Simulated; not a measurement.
# WHO+ (triplet): PBE, BLYP, r2SCAN, B97M-V, PBE0, B3LYP, wB97M-V, B2PLYP over vertical gaps between states, def2-QZVPP

Aim: run WHO+ (triplet) with these functionals over vertical gaps between states, and hold them against the top wave-function level at the same points.

The runs use an electronic-structure code, Gaussian basis; def2-QZVPP, all electrons in the functionals, frozen cores in the correlation of double hybrids and RPA.

Plan: PBE, BLYP, r2SCAN, B97M-V, PBE0, B3LYP, wB97M-V, B2PLYP, at charge 1, triplet; charge 1, singlet; charge 1, quintet.

2 further runs of the same task are left out: 2 set aside as unsound or not needed. Runs told in other sessions of the task aren't counted.

### Step 1. The system

The geometry is a PBE0/def2-TZVP stationary point (not a proven minimum). No spin-orbit coupling is included. Elements past krypton take def2 core potentials.

3 atoms, charge 1, spin multiplicity 3.

Atoms are counted from 1 here; the program's logs count them from 0.

Bond lengths: W1–O2 1.795 Å, O2–H3 0.974 Å. Angles: W1–O2–H3 128.0°.

Geometry (Å):

```xyz
3

W     0.0000   -0.1706    1.4092
O     0.0000   -0.2798   -0.3820
H     0.0000    0.4504   -1.0272
```

No dispersion term is added; B97M-V, wB97M-V hold VV10 nonlocal correlation. B3LYP takes the VWN-RPA correlation.

The geometry shown and the zero of energy belong to the point charge 1, triplet. The yardstick, UCCSD(T), and other wave-function levels (R restricted, U unrestricted, valence and pair active spaces) come from earlier runs.

### Step 2. PBE, charge 1, triplet

The input, in.yaml:

```yaml
crystal:
  periodic: [false, false, false]
  atoms:
    - {symbol: W, position_ang: [0.000000, -0.170624, 1.409222]}
    - {symbol: O, position_ang: [0.000000, -0.279768, -0.381991]}
    - {symbol: H, position_ang: [0.000000, 0.450392, -1.027231]}
basis:
  gaussian: {orbitals: "def2-QZVPP.json"}
total_charge: 1
magnetization: {spin_polarized: true, initial_magnetization: 2}
hamiltonian: {xc: {name: PBE}}
output: {orbitals: {seedname: orbitals}}
```

Command:

```sh
dft run in.yaml --threads 2 --pin off --events-out ev --progress --plain --max-ram 24576MiB --backend cuda --devices 0, --max-vram 18GiB
```

The program printed:

```text
Functional definition: PBE
  name "PBE"
  cite "Perdew, Burke & Ernzerhof, Phys. Rev. Lett. 77, 3865 (1996) doi:10.1103/PhysRevLett.77.3865"
  parent pbe
  parameter kappa = 0.804
  parameter beta = 0.06672455060314922
  exchange = pbe_x(kappa = kappa, mu = beta*pi^2/3)
  correlation = pbe_c(beta = beta)
663 factors; their error is unknown
mean field evaluation 1: about -3848.9127 eV, gradient 8.9e1 eV
mean field evaluation 2: about -3579.6758 eV, gradient 1.8e2 eV
mean field evaluation 4: about -3868.9127 eV, gradient 4.5e1 eV
mean field evaluation 8: about -3878.0739 eV, gradient 2.1e0 eV
mean field evaluation 16: about -3878.3715 eV, gradient 1.6e-1 eV
mean field evaluation 32: about -3878.3682 eV, gradient 1.6e-5 eV
mean field evaluation 64: about -3877.9909 eV, gradient 2.6e0 eV
mean field evaluation 96: about -3877.9928 eV, gradient 1.4e0 eV
mean field evaluation 128: about -3876.6392 eV, gradient 7.7e0 eV
mean field evaluation 160: about -3878.3534 eV, gradient 1.6e0 eV
mean field evaluation 192: about -3878.1528 eV, gradient 1.1e0 eV
mean field evaluation 224: about -3876.2169 eV, gradient 9.6e0 eV
mean field evaluation 256: about -3877.8777 eV, gradient 1.3e0 eV
mean field -3878.40508218 eV, -142.5287578929 hartree, gradient 1.7e-6 eV, S^2 2.939349; 25 other end points of the search recorded, 0 dependent functions left out
reference -3878.40511794 eV, -142.5287592067 hartree; 12, 10 occupied and 156, 158 virtual orbitals, 663 factors
Total energy: -3878.40511794 eV, -142.5287592067 hartree
```

It took 18 s on 1 × H100 (card shared with other runs) with 2 threads of AMD EPYC 7R13, shared host; peak host memory 0.85 GiB.

From the report: ⟨S²⟩ of the determinant 2.939 (pure triplet: 2.00). The determinant of PBE (⟨S²⟩ 2.94) is far from a pure spin state, so its energy mixes those of several spin states; that is harmless only where they are near-degenerate.

### Step 3. PBE, charge 1, singlet

in.yaml: that of step 2 with these lines changed.

```diff
@@ -9,3 +9,3 @@
 total_charge: 1
-magnetization: {spin_polarized: true, initial_magnetization: 2}
+magnetization: {spin_polarized: true, initial_magnetization: 0}
 hamiltonian: {xc: {name: PBE}}
```

Launched as before.

The program printed, cut to the lines that bear on the results:

```text
Functional definition: PBE
  name "PBE"
  cite "Perdew, Burke & Ernzerhof, Phys. Rev. Lett. 77, 3865 (1996) doi:10.1103/PhysRevLett.77.3865"
  parent pbe
[...]
663 factors; their error is unknown
[...]
mean field -3878.06524239 eV, -142.5162690107 hartree, gradient 8.5e-6 eV, S^2 1.877818; 14 other end points of the search recorded, 0 dependent functions left out
reference -3878.06527808 eV, -142.5162703222 hartree; 11, 11 occupied and 157, 157 virtual orbitals, 663 factors
Total energy: -3878.06527808 eV, -142.5162703222 hartree
```

Run time: 41 s. Hardware: 1 × H100 (card shared with other runs) with 2 threads of AMD EPYC 7R13, shared host; peak host memory 0.83 GiB.

From the report: ⟨S²⟩ of the determinant 1.878 (pure singlet: 0.00). The determinant of PBE (⟨S²⟩ 1.88) is far from a pure spin state, so its energy mixes those of several spin states; that is harmless only where they are near-degenerate.

From charge 1, triplet: +7.8 kcal/mol.

### Step 4. PBE, charge 1, quintet

in.yaml: that of step 3 with these lines changed.

```diff
@@ -9,3 +9,3 @@
 total_charge: 1
-magnetization: {spin_polarized: true, initial_magnetization: 0}
+magnetization: {spin_polarized: true, initial_magnetization: 4}
 hamiltonian: {xc: {name: PBE}}
```

Launched as before.

The program printed:

```text
Functional definition: PBE
  name "PBE"
  cite "Perdew, Burke & Ernzerhof, Phys. Rev. Lett. 77, 3865 (1996) doi:10.1103/PhysRevLett.77.3865"
  parent pbe
  parameter kappa = 0.804
  parameter beta = 0.06672455060314922
  exchange = pbe_x(kappa = kappa, mu = beta*pi^2/3)
  correlation = pbe_c(beta = beta)
663 factors; their error is unknown
mean field evaluation 1: about -3853.6628 eV, gradient 8.6e1 eV
mean field evaluation 2: about -3613.4251 eV, gradient 1.8e2 eV
mean field evaluation 4: about -3875.5114 eV, gradient 2.8e1 eV
mean field evaluation 8: about -3879.1605 eV, gradient 2.7e-1 eV
mean field evaluation 16: about -3879.1559 eV, gradient 8.0e-5 eV
mean field evaluation 32: about -3877.3537 eV, gradient 1.0e1 eV
mean field evaluation 64: about -3878.6373 eV, gradient 8.5e-2 eV
mean field -3879.15592273 eV, -142.5563507739 hartree, gradient 1.8e-5 eV, S^2 6.018733; 7 other end points of the search recorded, 0 dependent functions left out
reference -3879.15596330 eV, -142.5563522648 hartree; 13, 9 occupied and 155, 159 virtual orbitals, 663 factors
Total energy: -3879.15596330 eV, -142.5563522648 hartree
```

It took 5.5 s on 1 × H100 (card shared with other runs) with 2 threads of AMD EPYC 7R13, shared host; peak host memory 0.8 GiB.

From the report: ⟨S²⟩ of the determinant 6.019 (pure quintet: 6.00).

From charge 1, triplet: -17.3 kcal/mol.

### Step 5. BLYP, charge 1, triplet

in.yaml: that of step 4 with these lines changed.

```diff
@@ -9,4 +9,3 @@
 total_charge: 1
-magnetization: {spin_polarized: true, initial_magnetization: 4}
-hamiltonian: {xc: {name: PBE}}
-output: {orbitals: {seedname: orbitals}}
+magnetization: {spin_polarized: true, initial_magnetization: 2}
+hamiltonian: {xc: {name: BLYP}}
```

The command is unchanged.

The program printed, cut to the lines that bear on the results:

```text
Functional definition: BLYP
  name "BLYP"
  cite "Becke, Phys. Rev. A 38, 3098 (1988) doi:10.1103/PhysRevA.38.3098"
  cite "Lee, Yang & Parr, Phys. Rev. B 37, 785 (1988) doi:10.1103/PhysRevB.37.785"
[...]
663 factors; their error is unknown
[...]
mean field -3879.08163711 eV, -142.5536208279 hartree, gradient 1.5e-6 eV, S^2 2.907546; 18 other end points of the search recorded, 0 dependent functions left out
reference -3879.08188961 eV, -142.5536301069 hartree; 12, 10 occupied and 156, 158 virtual orbitals, 663 factors
Total energy: -3879.08188961 eV, -142.5536301069 hartree
```

Wall time 18 s (1 × H100 (card shared with other runs) with 2 threads of AMD EPYC 7R13, shared host); peak host memory 0.83 GiB.

From the report: ⟨S²⟩ of the determinant 2.908 (pure triplet: 2.00). The determinant of BLYP (⟨S²⟩ 2.91) is far from a pure spin state, so its energy mixes those of several spin states; that is harmless only where they are near-degenerate.

### Step 6. BLYP, charge 1, singlet

in.yaml: that of step 5 with these lines changed.

```diff
@@ -9,3 +9,3 @@
 total_charge: 1
-magnetization: {spin_polarized: true, initial_magnetization: 2}
+magnetization: {spin_polarized: true, initial_magnetization: 0}
 hamiltonian: {xc: {name: BLYP}}
```

Launched as before.

The program printed, cut to the lines that bear on the results:

```text
Functional definition: BLYP
  name "BLYP"
  cite "Becke, Phys. Rev. A 38, 3098 (1988) doi:10.1103/PhysRevA.38.3098"
  cite "Lee, Yang & Parr, Phys. Rev. B 37, 785 (1988) doi:10.1103/PhysRevB.37.785"
[...]
663 factors; their error is unknown
[...]
mean field -3878.82803585 eV, -142.5443011534 hartree, gradient 8.1e-6 eV, S^2 1.814108; 8 other end points of the search recorded, 0 dependent functions left out
reference -3878.82828753 eV, -142.5443104023 hartree; 11, 11 occupied and 157, 157 virtual orbitals, 663 factors
Total energy: -3878.82828753 eV, -142.5443104023 hartree
```

It took 20 s on 1 × H100 (card shared with other runs) with 2 threads of AMD EPYC 7R13, shared host; peak host memory 0.83 GiB.

From the report: ⟨S²⟩ of the determinant 1.814 (pure singlet: 0.00). The determinant of BLYP (⟨S²⟩ 1.81) is far from a pure spin state, so its energy mixes those of several spin states; that is harmless only where they are near-degenerate.

From charge 1, triplet: +5.8 kcal/mol.

### Step 7. BLYP, charge 1, quintet

in.yaml: that of step 6 with these lines changed.

```diff
@@ -9,3 +9,3 @@
 total_charge: 1
-magnetization: {spin_polarized: true, initial_magnetization: 0}
+magnetization: {spin_polarized: true, initial_magnetization: 4}
 hamiltonian: {xc: {name: BLYP}}
```

The command is unchanged.

The program printed, cut to the lines that bear on the results:

```text
Functional definition: BLYP
  name "BLYP"
  cite "Becke, Phys. Rev. A 38, 3098 (1988) doi:10.1103/PhysRevA.38.3098"
  cite "Lee, Yang & Parr, Phys. Rev. B 37, 785 (1988) doi:10.1103/PhysRevB.37.785"
[...]
663 factors; their error is unknown
[...]
mean field -3879.62072296 eV, -142.5734318676 hartree, gradient 2.7e-5 eV, S^2 6.010761; 9 other end points of the search recorded, 0 dependent functions left out
reference -3879.62097998 eV, -142.5734413127 hartree; 13, 9 occupied and 155, 159 virtual orbitals, 663 factors
Total energy: -3879.62097998 eV, -142.5734413127 hartree
```

Wall time 4.7 s (1 × H100 (card shared with other runs) with 2 threads of AMD EPYC 7R13, shared host); peak host memory 0.8 GiB.

From the report: ⟨S²⟩ of the determinant 6.011 (pure quintet: 6.00).

From charge 1, triplet: -12.4 kcal/mol.

### Step 8. r2SCAN, charge 1, triplet

in.yaml: that of step 7 with these lines changed.

```diff
@@ -9,3 +9,3 @@
 total_charge: 1
-magnetization: {spin_polarized: true, initial_magnetization: 4}
-hamiltonian: {xc: {name: BLYP}}
+magnetization: {spin_polarized: true, initial_magnetization: 2}
+hamiltonian: {xc: {name: r2SCAN}}
```

The command is unchanged.

The program printed, cut to the lines that bear on the results:

```text
Functional definition: r2SCAN
  name "r2SCAN"
  cite "Furness, Kaplan, Ning, Perdew & Sun, J. Phys. Chem. Lett. 11, 8208 (2020) doi:10.1021/acs.jpclett.0c02405"
  cite "Furness, Kaplan, Ning, Perdew & Sun, J. Phys. Chem. Lett. 11, 9248 (2020) doi:10.1021/acs.jpclett.0c03077"
  parent r2scan
[...]
663 factors; their error is unknown
[...]
mean field -3879.70362101 eV, -142.5764783144 hartree, gradient 8.9e-7 eV, S^2 2.967388; 23 other end points of the search recorded, 0 dependent functions left out
reference -3879.70363308 eV, -142.5764787580 hartree; 12, 10 occupied and 156, 158 virtual orbitals, 663 factors
Total energy: -3879.70363308 eV, -142.5764787580 hartree
```

Run time: 12 s. Hardware: 1 × H100 (card shared with other runs) with 2 threads of AMD EPYC 7R13, shared host; peak host memory 0.86 GiB.

From the report: ⟨S²⟩ of the determinant 2.967 (pure triplet: 2.00). The determinant of r2SCAN (⟨S²⟩ 2.97) is far from a pure spin state, so its energy mixes those of several spin states; that is harmless only where they are near-degenerate.

### Step 9. r2SCAN, charge 1, singlet

in.yaml: that of step 8 with these lines changed.

```diff
@@ -9,3 +9,3 @@
 total_charge: 1
-magnetization: {spin_polarized: true, initial_magnetization: 2}
+magnetization: {spin_polarized: true, initial_magnetization: 0}
 hamiltonian: {xc: {name: r2SCAN}}
```

Launched as before.

The program printed, cut to the lines that bear on the results:

```text
Functional definition: r2SCAN
  name "r2SCAN"
  cite "Furness, Kaplan, Ning, Perdew & Sun, J. Phys. Chem. Lett. 11, 8208 (2020) doi:10.1021/acs.jpclett.0c02405"
  cite "Furness, Kaplan, Ning, Perdew & Sun, J. Phys. Chem. Lett. 11, 9248 (2020) doi:10.1021/acs.jpclett.0c03077"
  parent r2scan
[...]
663 factors; their error is unknown
[...]
mean field -3879.34307574 eV, -142.5632285201 hartree, gradient 9.5e-6 eV, S^2 1.926215; 24 other end points of the search recorded, 0 dependent functions left out
reference -3879.34308795 eV, -142.5632289689 hartree; 11, 11 occupied and 157, 157 virtual orbitals, 663 factors
Total energy: -3879.34308795 eV, -142.5632289689 hartree
```

Run time: 27 s. Hardware: 1 × H100 (card shared with other runs) with 2 threads of AMD EPYC 7R13, shared host; peak host memory 0.87 GiB.

From the report: ⟨S²⟩ of the determinant 1.926 (pure singlet: 0.00). The determinant of r2SCAN (⟨S²⟩ 1.93) is far from a pure spin state, so its energy mixes those of several spin states; that is harmless only where they are near-degenerate.

From charge 1, triplet: +8.3 kcal/mol.

### Step 10. r2SCAN, charge 1, quintet

in.yaml: that of step 9 with these lines changed.

```diff
@@ -9,3 +9,3 @@
 total_charge: 1
-magnetization: {spin_polarized: true, initial_magnetization: 0}
+magnetization: {spin_polarized: true, initial_magnetization: 4}
 hamiltonian: {xc: {name: r2SCAN}}
```

Launched as before.

The program printed, cut to the lines that bear on the results:

```text
Functional definition: r2SCAN
  name "r2SCAN"
  cite "Furness, Kaplan, Ning, Perdew & Sun, J. Phys. Chem. Lett. 11, 8208 (2020) doi:10.1021/acs.jpclett.0c02405"
  cite "Furness, Kaplan, Ning, Perdew & Sun, J. Phys. Chem. Lett. 11, 9248 (2020) doi:10.1021/acs.jpclett.0c03077"
  parent r2scan
[...]
663 factors; their error is unknown
[...]
mean field -3880.49017638 eV, -142.6053836913 hartree, gradient 8.9e-6 eV, S^2 6.026234; 7 other end points of the search recorded, 0 dependent functions left out
reference -3880.49018867 eV, -142.6053841428 hartree; 13, 9 occupied and 155, 159 virtual orbitals, 663 factors
Total energy: -3880.49018867 eV, -142.6053841428 hartree
```

Run time: 6 s. Hardware: 1 × H100 (card shared with other runs) with 2 threads of AMD EPYC 7R13, shared host; peak host memory 0.84 GiB.

From the report: ⟨S²⟩ of the determinant 6.026 (pure quintet: 6.00).

From charge 1, triplet: -18.1 kcal/mol.

### Step 11. B97M-V, charge 1, triplet

in.yaml: that of step 10 with these lines changed.

```diff
@@ -9,3 +9,3 @@
 total_charge: 1
-magnetization: {spin_polarized: true, initial_magnetization: 4}
-hamiltonian: {xc: {name: r2SCAN}}
+magnetization: {spin_polarized: true, initial_magnetization: 2}
+hamiltonian: {xc: {name: B97M-V}}
```

Same command.

The program printed, cut to the lines that bear on the results:

```text
Functional definition: B97M-V
  name "B97M-V"
  cite "Mardirossian & Head-Gordon, J. Chem. Phys. 142, 074111 (2015) doi:10.1063/1.4907719"
  cite "Becke, J. Chem. Phys. 107, 8554 (1997) doi:10.1063/1.475007"
  cite "Vydrov & Van Voorhis, J. Chem. Phys. 133, 244103 (2010) doi:10.1063/1.3521275"
  # Of w^i u^j: cxij and so on, Table III.
[...]
  gx(w, u) = cx00 + cx01*u + cx02*u^2 + (cx10 + cx11*u)*w
  gss(w, u) = css00 + css02*u^2 + css10*w + (css32*w^3 + css42*w^4)*u^2
  gos(w, u) = cos00 + cos01*u + cos03*u^3 + cos10*w + cos32*w^3*u^2
[...]
      + integral(e_c_pw_mod_opposite_spin*gos(b97_w_opposite, b97_u_opposite)) + vv10(b, c)
663 factors; their error is unknown
[...]
mean field -3878.58597654 eV, -142.5354056380 hartree, gradient 2.6e-6 eV, S^2 2.895637; 17 other end points of the search recorded, 0 dependent functions left out
reference -3878.58602979 eV, -142.5354075949 hartree; 12, 10 occupied and 156, 158 virtual orbitals, 663 factors
Total energy: -3878.58602979 eV, -142.5354075949 hartree
```

It took 24 s on 1 × H100 (card shared with other runs) with 2 threads of AMD EPYC 7R13, shared host; peak host memory 0.95 GiB.

From the report: ⟨S²⟩ of the determinant 2.896 (pure triplet: 2.00). The determinant of B97M-V (⟨S²⟩ 2.90) is far from a pure spin state, so its energy mixes those of several spin states; that is harmless only where they are near-degenerate.

### Step 12. B97M-V, charge 1, singlet

in.yaml: that of step 11 with these lines changed.

```diff
@@ -9,3 +9,3 @@
 total_charge: 1
-magnetization: {spin_polarized: true, initial_magnetization: 2}
+magnetization: {spin_polarized: true, initial_magnetization: 0}
 hamiltonian: {xc: {name: B97M-V}}
```

The command is unchanged.

The program printed, cut to the lines that bear on the results:

```text
Functional definition: B97M-V
  name "B97M-V"
  cite "Mardirossian & Head-Gordon, J. Chem. Phys. 142, 074111 (2015) doi:10.1063/1.4907719"
  cite "Becke, J. Chem. Phys. 107, 8554 (1997) doi:10.1063/1.475007"
  cite "Vydrov & Van Voorhis, J. Chem. Phys. 133, 244103 (2010) doi:10.1063/1.3521275"
  # Of w^i u^j: cxij and so on, Table III.
[...]
  gx(w, u) = cx00 + cx01*u + cx02*u^2 + (cx10 + cx11*u)*w
  gss(w, u) = css00 + css02*u^2 + css10*w + (css32*w^3 + css42*w^4)*u^2
  gos(w, u) = cos00 + cos01*u + cos03*u^3 + cos10*w + cos32*w^3*u^2
[...]
      + integral(e_c_pw_mod_opposite_spin*gos(b97_w_opposite, b97_u_opposite)) + vv10(b, c)
663 factors; their error is unknown
[...]
mean field -3878.27905035 eV, -142.5241263084 hartree, gradient 1.1e-6 eV, S^2 1.718476; 16 other end points of the search recorded, 0 dependent functions left out
reference -3878.27910353 eV, -142.5241282629 hartree; 11, 11 occupied and 157, 157 virtual orbitals, 663 factors
Total energy: -3878.27910353 eV, -142.5241282629 hartree
```

Run time: 60 s. Hardware: 1 × H100 (card shared with other runs) with 2 threads of AMD EPYC 7R13, shared host; peak host memory 0.95 GiB.

From the report: ⟨S²⟩ of the determinant 1.718 (pure singlet: 0.00). The determinant of B97M-V (⟨S²⟩ 1.72) is far from a pure spin state, so its energy mixes those of several spin states; that is harmless only where they are near-degenerate.

From charge 1, triplet: +7.1 kcal/mol.

### Step 13. B97M-V, charge 1, quintet

in.yaml: that of step 12 with these lines changed.

```diff
@@ -9,3 +9,3 @@
 total_charge: 1
-magnetization: {spin_polarized: true, initial_magnetization: 0}
+magnetization: {spin_polarized: true, initial_magnetization: 4}
 hamiltonian: {xc: {name: B97M-V}}
```

Launched as before.

The program printed, cut to the lines that bear on the results:

```text
Functional definition: B97M-V
  name "B97M-V"
  cite "Mardirossian & Head-Gordon, J. Chem. Phys. 142, 074111 (2015) doi:10.1063/1.4907719"
  cite "Becke, J. Chem. Phys. 107, 8554 (1997) doi:10.1063/1.475007"
  cite "Vydrov & Van Voorhis, J. Chem. Phys. 133, 244103 (2010) doi:10.1063/1.3521275"
  # Of w^i u^j: cxij and so on, Table III.
[...]
  gx(w, u) = cx00 + cx01*u + cx02*u^2 + (cx10 + cx11*u)*w
  gss(w, u) = css00 + css02*u^2 + css10*w + (css32*w^3 + css42*w^4)*u^2
  gos(w, u) = cos00 + cos01*u + cos03*u^3 + cos10*w + cos32*w^3*u^2
[...]
      + integral(e_c_pw_mod_opposite_spin*gos(b97_w_opposite, b97_u_opposite)) + vv10(b, c)
663 factors; their error is unknown
[...]
mean field -3879.56079877 eV, -142.5712296941 hartree, gradient 6.2e-6 eV, S^2 6.027294; 8 other end points of the search recorded, 0 dependent functions left out
reference -3879.56085824 eV, -142.5712318794 hartree; 13, 9 occupied and 155, 159 virtual orbitals, 663 factors
Total energy: -3879.56085824 eV, -142.5712318794 hartree
```

Wall time 7.5 s (1 × H100 (card shared with other runs) with 2 threads of AMD EPYC 7R13, shared host); peak host memory 0.92 GiB.

From the report: ⟨S²⟩ of the determinant 6.027 (pure quintet: 6.00).

From charge 1, triplet: -22.5 kcal/mol.

### Step 14. PBE0, charge 1, triplet

in.yaml: that of step 13 with these lines changed.

```diff
@@ -9,3 +9,4 @@
 total_charge: 1
-magnetization: {spin_polarized: true, initial_magnetization: 4}
-hamiltonian: {xc: {name: B97M-V}}
+magnetization: {spin_polarized: true, initial_magnetization: 2}
+hamiltonian: {xc: {name: PBE0}}
+output: {orbitals: {seedname: orbitals}}
```

The command is unchanged.

The program printed, cut to the lines that bear on the results:

```text
Functional definition: PBE0
  name "PBE0"
  cite "Adamo & Barone, J. Chem. Phys. 110, 6158 (1999) doi:10.1063/1.478522"
  cite "Perdew, Burke & Ernzerhof, Phys. Rev. Lett. 77, 3865 (1996) doi:10.1103/PhysRevLett.77.3865"
  parent pbe
[...]
718 factors; their error is unknown
[...]
mean field -3877.05705350 eV, -142.4792187525 hartree, gradient 1.1e-6 eV, S^2 2.963467; 16 other end points of the search recorded, 0 dependent functions left out
reference -3877.05707904 eV, -142.4792196910 hartree; 12, 10 occupied and 156, 158 virtual orbitals, 718 factors
Total energy: -3877.05707904 eV, -142.4792196910 hartree
```

It took 8.5 s on 1 × H100 (card shared with other runs) with 2 threads of AMD EPYC 7R13, shared host; peak host memory 0.84 GiB.

From the report: ⟨S²⟩ of the determinant 2.963 (pure triplet: 2.00). The determinant of PBE0 (⟨S²⟩ 2.96) is far from a pure spin state, so its energy mixes those of several spin states; that is harmless only where they are near-degenerate.

[end of part 1 of 2]
